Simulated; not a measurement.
TeAs:

```
CELL_PARAMETERS angstrom
0.00000 2.96767 2.96767
2.96767 0.00000 2.96767
2.96767 2.96767 0.00000
ATOMIC_POSITIONS crystal
Te 0.50000 0.50000 0.50000
As 0.00000 0.00000 0.00000
```

The cell comes from a database or a generator and needn't be the stable form of this composition.

Base run:

- Program: an electronic-structure code
- Functional: LDA
- Potentials or basis: built-in PAW
- Cutoff: 420 eV (not typed: the program's choice for these potentials)
- k mesh: 8 × 8 × 8
- Occupations: fermi-dirac, width 0.05 eV
- Spin: no spin polarisation

Its results: band gap on the k mesh none (metal or under the smearing width); pressure -4.0 GPa.

The run is repeated on the same cell with these changes: functional from LDA to r2SCAN; cutoff from 420 eV (not typed: the program's choice for these potentials) to 500 eV (not typed: the program's choice for these potentials). What comes out?

Band gap on the k mesh none (metal or under the smearing width); pressure -1.0 GPa.

Caveats: spin-orbit coupling is left out, which moves the levels of the heavy elements; the PAW data sets come from PBE, with cores solved anew for the run's functional, which leaves a small shift of forces and pressure.

Wall times with 2 atoms in the input: LDA band structure, 3.3 s; r2SCAN band structure, 5.1 s. They ran on 2 threads of Intel Xeon Platinum 8375C (Ice Lake). This isn't a like-for-like benchmark. The hosts were shared, so the times are rough. The program was a development build.
